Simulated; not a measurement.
# C2H5GeN: one molecule under many settings, part 2 of 2

Gaussian basis; the settings change from run to run. The steps go on from the part before.

## Step 6: B3LYP5/def2-TZVP

Options: charge +1, multiplicity 2.

Input file in.yaml:

```yaml
crystal:
  periodic: [false, false, false]
  atoms:
    - {symbol: C, position_ang: [-0.696023, 0.390731, -1.074738]}
    - {symbol: N, position_ang: [0.548649, 0.663596, -1.131620]}
    - {symbol: C, position_ang: [1.132516, 0.153780, 0.121598]}
    - {symbol: Ge, position_ang: [-0.671044, -0.482905, 0.688885]}
    - {symbol: H, position_ang: [-1.375523, 0.659940, -1.883637]}
    - {symbol: H, position_ang: [1.893604, -0.603636, -0.074833]}
    - {symbol: H, position_ang: [1.586980, 0.957932, 0.703246]}
    - {symbol: H, position_ang: [-0.948287, -1.997681, 0.766638]}
    - {symbol: H, position_ang: [-1.382271, 0.211944, 1.867359]}
basis:
  gaussian: {orbitals: def2-TZVP}
total_charge: 1
magnetization: {spin_polarized: true, initial_magnetization: 1}
hamiltonian: {xc: {name: B3LYP5}}
output: {forces: true}
```

Launch:

```sh
$ dft run in.yaml --threads 2 --pin off --events-out ev --progress --plain --max-ram 4352MiB
```

What it wrote, cut to the lines that bear on the results:

```text
Functional definition: B3LYP5
  name "B3LYP5"
  cite "Stephens, Devlin, Chabalowski & Frisch, J. Phys. Chem. 98, 11623 (1994) doi:10.1021/j100096a001"
  cite "Becke, Phys. Rev. A 38, 3098 (1988) doi:10.1103/PhysRevA.38.3098"
  cite "Lee, Yang & Parr, Phys. Rev. B 37, 785 (1988) doi:10.1103/PhysRevB.37.785"
  cite "Vosko, Wilk & Nusair, Can. J. Phys. 58, 1200 (1980) doi:10.1139/p80-159"
[...]
1124 factors; their error is unknown
[...]
mean field -60149.81738032 eV, -2210.4650177160 hartree, gradient 8.2e-5 eV, S^2 0.757315; 0 other end points of the search recorded, 0 dependent functions left out
[...]
reference -60149.81762105 eV, -2210.4650265628 hartree; 28, 27 occupied and 143, 144 virtual orbitals, 1124 factors
Total energy: -60149.81762105 eV, -2210.4650265628 hartree
Atom 0 at    -0.696023     0.390731    -1.074738 Å, force    -0.230483     1.579079    -3.262260 eV/Å
Atom 1 at     0.548649     0.663596    -1.131620 Å, force    -2.756240    -1.881309     2.688839 eV/Å
Atom 2 at     1.132516     0.153780     0.121598 Å, force     3.044969     0.424120     0.351081 eV/Å
Atom 3 at    -0.671044    -0.482905     0.688885 Å, force    -0.241552    -0.526599     0.961773 eV/Å
Atom 4 at    -1.375523     0.659940    -1.883637 Å, force    -0.182537    -0.065547     0.060903 eV/Å
Atom 5 at     1.893604    -0.603636    -0.074833 Å, force    -0.056455    -0.009161     0.034391 eV/Å
Atom 6 at     1.586980     0.957932     0.703246 Å, force    -0.050099    -0.038763     0.019474 eV/Å
Atom 7 at    -0.948287    -1.997681     0.766638 Å, force     0.265764     0.107951    -0.502397 eV/Å
Atom 8 at    -1.382271     0.211944     1.867359 Å, force     0.206632     0.410229    -0.351805 eV/Å
Dipole moment:     0.016644     0.075829    -0.145848 e Å
```

It took 2.7 s on 2 threads of AMD EPYC 9B45, shared host; peak memory 0.51 GiB.

Largest force 4.286 eV/Å, ⟨S²⟩ 0.757.

## Step 7: wB97X/def2-TZVPD

in.yaml: that of step 6 with these lines changed.

```diff
@@ -13,6 +13,3 @@
 basis:
-  gaussian: {orbitals: def2-TZVP}
-total_charge: 1
-magnetization: {spin_polarized: true, initial_magnetization: 1}
-hamiltonian: {xc: {name: B3LYP5}}
-output: {forces: true}
+  gaussian: {orbitals: def2-TZVPD}
+hamiltonian: {xc: {name: wB97X}}
```

Launched as before.

What it wrote, cut to the lines that bear on the results:

```text
Functional definition: wB97X
  name "wB97X"
  cite "Chai & Head-Gordon, J. Chem. Phys. 128, 084106 (2008) doi:10.1063/1.2834918"
  cite "Becke, J. Chem. Phys. 107, 8554 (1997) doi:10.1063/1.475007"
[...]
  # The coefficients of nought are those of the uniform gas.
[...]
      + exact_x_lr(omega)
[...]
      + integral(e_c_pw_opposite_spin*poly(b97_u_opposite, 1, cos1, cos2, cos3, cos4))
1196 factors; their error is unknown
384 factors; integrals over basis functions are off by at most 5.9e-6 eV
[...]
mean field -60163.40138712 eV, -2210.9642207585 hartree, gradient 2.2e-5 eV, S^2 0.000000; 0 other end points of the search recorded, 0 dependent functions left out
reference -60163.40134956 eV, -2210.9642193782 hartree; 28, 28 occupied and 182, 182 virtual orbitals, 1196 factors
Total energy: -60163.40134956 eV, -2210.9642193782 hartree
```

Wall time 4.1 s (2 threads of AMD EPYC 9B45, shared host); peak memory 0.55 GiB.

## Step 8: SVWN5/def2-TZVPD

Options: a grid of angular degree 47, finite nuclei.

in.yaml: that of step 7 with these lines changed.

```diff
@@ -13,3 +13,4 @@
 basis:
-  gaussian: {orbitals: def2-TZVPD}
-hamiltonian: {xc: {name: wB97X}}
+  gaussian: {orbitals: def2-TZVPD, final_grid: {core_spheres: 20, valence_spheres: 16, degree: 47}, nuclear_model: gaussian}
+hamiltonian: {xc: {name: SVWN5}}
+output: {forces: true}
```

Launched as before.

What it wrote, cut to the lines that bear on the results:

```text
Functional definition: SVWN5
  name "SVWN5"
  cite "Dirac, Proc. Camb. Phil. Soc. 26, 376 (1930) doi:10.1017/S0305004100016108"
  cite "Slater, Phys. Rev. 81, 385 (1951) doi:10.1103/PhysRev.81.385"
  cite "Vosko, Wilk & Nusair, Can. J. Phys. 58, 1200 (1980) doi:10.1139/p80-159"
[...]
1155 factors; their error is unknown
[...]
mean field -60045.32586771 eV, -2206.6250254546 hartree, gradient 4.7e-5 eV, S^2 0.000000; 0 other end points of the search recorded, 0 dependent functions left out
[...]
reference -60045.32591288 eV, -2206.6250271145 hartree; 28, 28 occupied and 182, 182 virtual orbitals, 1155 factors
Total energy: -60045.32591288 eV, -2206.6250271145 hartree
Atom 0 at    -0.696023     0.390731    -1.074738 Å, force     0.160880    -0.122486     0.308111 eV/Å
Atom 1 at     0.548649     0.663596    -1.131620 Å, force     0.201407    -0.138794     0.355949 eV/Å
Atom 2 at     1.132516     0.153780     0.121598 Å, force    -0.525621     0.100517    -0.405807 eV/Å
Atom 3 at    -0.671044    -0.482905     0.688885 Å, force     0.101461     0.123265    -0.208757 eV/Å
Atom 4 at    -1.375523     0.659940    -1.883637 Å, force    -0.239903     0.070338    -0.234249 eV/Å
Atom 5 at     1.893604    -0.603636    -0.074833 Å, force     0.208502    -0.230391    -0.053654 eV/Å
Atom 6 at     1.586980     0.957932     0.703246 Å, force     0.118030     0.232894     0.177246 eV/Å
Atom 7 at    -0.948287    -1.997681     0.766638 Å, force    -0.003402    -0.064089     0.007526 eV/Å
Atom 8 at    -1.382271     0.211944     1.867359 Å, force    -0.021355     0.028746     0.053636 eV/Å
Dipole moment:    -0.144940    -0.158324     0.260582 e Å
```

Run time: 1.6 s. Hardware: 2 threads of AMD EPYC 9B45, shared host.

Largest force 0.672 eV/Å, dipole 1.62 D.

## Step 9: PBE/def2-mTZVP

in.yaml: that of step 8 with these lines changed.

```diff
@@ -13,4 +13,3 @@
 basis:
-  gaussian: {orbitals: def2-TZVPD, final_grid: {core_spheres: 20, valence_spheres: 16, degree: 47}, nuclear_model: gaussian}
-hamiltonian: {xc: {name: SVWN5}}
-output: {forces: true}
+  gaussian: {orbitals: def2-mTZVP}
+hamiltonian: {xc: {name: PBE}}
```

Launched as before.

What it wrote:

```text
Functional definition: PBE
  name "PBE"
  cite "Perdew, Burke & Ernzerhof, Phys. Rev. Lett. 77, 3865 (1996) doi:10.1103/PhysRevLett.77.3865"
  parent pbe
  parameter kappa = 0.804
  parameter beta = 0.06672455060314922
  exchange = pbe_x(kappa = kappa, mu = beta*pi^2/3)
  correlation = pbe_c(beta = beta)
1069 factors; their error is unknown
mean field evaluation 1: about -60137.6828 eV, gradient 7.3e1 eV
mean field evaluation 2: about -60042.9536 eV, gradient 1.8e2 eV
mean field evaluation 4: about -60148.1684 eV, gradient 2.7e1 eV
mean field evaluation 8: about -60149.6008 eV, gradient 2.2e-1 eV
mean field evaluation 16: about -60149.5572 eV, gradient 5.1e-4 eV
mean field -60149.55719528 eV, -2210.4554560923 hartree, gradient 1.0e-5 eV, S^2 0.000000; 0 other end points of the search recorded, 0 dependent functions left out
reference -60149.55723489 eV, -2210.4554575481 hartree; 28, 28 occupied and 80, 80 virtual orbitals, 1069 factors
Total energy: -60149.55723489 eV, -2210.4554575481 hartree
```

It took 0.55 s on 2 threads of AMD EPYC 9B45, shared host.

## Step 10: r2SCANh/aug-cc-pVDZ

This run has multiplicity 3, density fitting with cc-pVTZ-jkfit, a point charge of -1.00 e beside it, D4 dispersion, high accuracy.

in.yaml: that of step 9 with these lines changed.

```diff
@@ -13,3 +13,6 @@
 basis:
-  gaussian: {orbitals: def2-mTZVP}
-hamiltonian: {xc: {name: PBE}}
+  gaussian: {orbitals: aug-cc-pVDZ, fitting: {mean_field: cc-pVTZ-jkfit}, point_charges: [{charge: -1.00, position_ang: [4.971, -0.112, 0.790]}]}
+magnetization: {spin_polarized: true, initial_magnetization: 2}
+hamiltonian: {xc: {name: r2SCANh}, dispersion: d4}
+accuracy: high
+output: {forces: true}
```

The command is unchanged.

What it wrote, cut to the lines that bear on the results:

```text
Functional definition: r2SCANh
  name "r2SCANh"
  cite "Bursch, Neugebauer, Ehlert & Grimme, J. Chem. Phys. 156, 134105 (2022) doi:10.1063/5.0086040"
  cite "Furness, Kaplan, Ning, Perdew & Sun, J. Phys. Chem. Lett. 11, 8208 (2020) doi:10.1021/acs.jpclett.0c02405"
  cite "Furness, Kaplan, Ning, Perdew & Sun, J. Phys. Chem. Lett. 11, 9248 (2020) doi:10.1021/acs.jpclett.0c03077"
  parent r2scan
[...]
594 factors; integrals over basis functions are off by at most 2.3e-1 eV
[...]
mean field -60155.38512046 eV, -2210.6696283924 hartree, gradient 5.2e-8 eV, S^2 2.012347; 2 other end points of the search recorded, 0 dependent functions left out
[...]
reference -60155.38513272 eV, -2210.6696288428 hartree; 29, 27 occupied and 121, 123 virtual orbitals, 594 factors
Total energy: -60155.42920067 eV, -2210.6712483102 hartree
Atom 0 at    -0.696023     0.390731    -1.074738 Å, force    -5.747951    -0.225174    -1.789575 eV/Å
Atom 1 at     0.548649     0.663596    -1.131620 Å, force     3.316599    -0.526725     2.445777 eV/Å
Atom 2 at     1.132516     0.153780     0.121598 Å, force     2.155195     0.388002    -0.087198 eV/Å
Atom 3 at    -0.671044    -0.482905     0.688885 Å, force     0.424007     0.655055    -1.168987 eV/Å
Atom 4 at    -1.375523     0.659940    -1.883637 Å, force    -0.406137    -0.180675     0.174152 eV/Å
Atom 5 at     1.893604    -0.603636    -0.074833 Å, force     0.210083    -0.108684     0.224669 eV/Å
Atom 6 at     1.586980     0.957932     0.703246 Å, force     0.129962    -0.037633     0.234068 eV/Å
Atom 7 at    -0.948287    -1.997681     0.766638 Å, force     0.072471    -0.068881    -0.063241 eV/Å
Atom 8 at    -1.382271     0.211944     1.867359 Å, force     0.029955     0.116937     0.040295 eV/Å
Dipole moment:     0.477601    -0.126047     0.347808 e Å
```

Run time: 12 s. Hardware: 2 threads of AMD EPYC 9B45, shared host; peak memory 0.6 GiB.

Largest force 6.024 eV/Å, dipole 2.90 D, ⟨S²⟩ 2.012.

## Step 11: The runs in one table

```
                 level  charge  multiplicity               geometry  functions  energy (eV)    time
    r2SCAN/aug-cc-pVTZ       0             1                 shaken        312   -60160.923   4.6 s
     LC-wPBE/def2-SVPD       1             2   shaken, point charge        138   -60131.404     7 s
CAM-B3LYP/x2c-TZVPPall       0             1                relaxed        211   -60759.996   3.5 s
           SPW92/6-31G       0             1                relaxed         66   -60032.516   0.6 s
      B3LYP5/def2-TZVP       1             2                relaxed        171   -60149.818   2.7 s
      wB97X/def2-TZVPD       0             1                relaxed        210   -60163.401   4.1 s
      SVWN5/def2-TZVPD       0             1                relaxed        210   -60045.326   1.6 s
        PBE/def2-mTZVP       0             1                relaxed        108   -60149.557  0.55 s
   r2SCANh/aug-cc-pVDZ       0             3  relaxed, point charge        150   -60155.429    12 s
```

## Step 12: Outcome

The summary covers parts 1 to 2.

```
                                         quantity                      value
                                             runs                          9
                                         quickest     PBE/def2-mTZVP, 0.55 s
                                          slowest  r2SCANh/aug-cc-pVDZ, 12 s
spread of total energies, same state and geometry                   727.5 eV
                  dipole, same state and geometry             1.62 to 1.71 D
```

r2SCANh/aug-cc-pVDZ took 22 times as long as PBE/def2-mTZVP. The jobs differ in tasks and options as well as level. Total energies at one charge and spin differ by 727 eV between levels, so only differences within one level mean anything. Some of these runs are scalar-relativistic and others not, which shifts the totals of all-electron atoms past neon by eV; core potentials, where a basis has them, take the core out of the total altogether. At the PBE0-D4/def2-TZVP geometry and in the same state, runs without warnings or point charges leave forces up to 1.59 eV/Å (SPW92/6-31G), against 5.0 eV/Å where the atoms were moved.
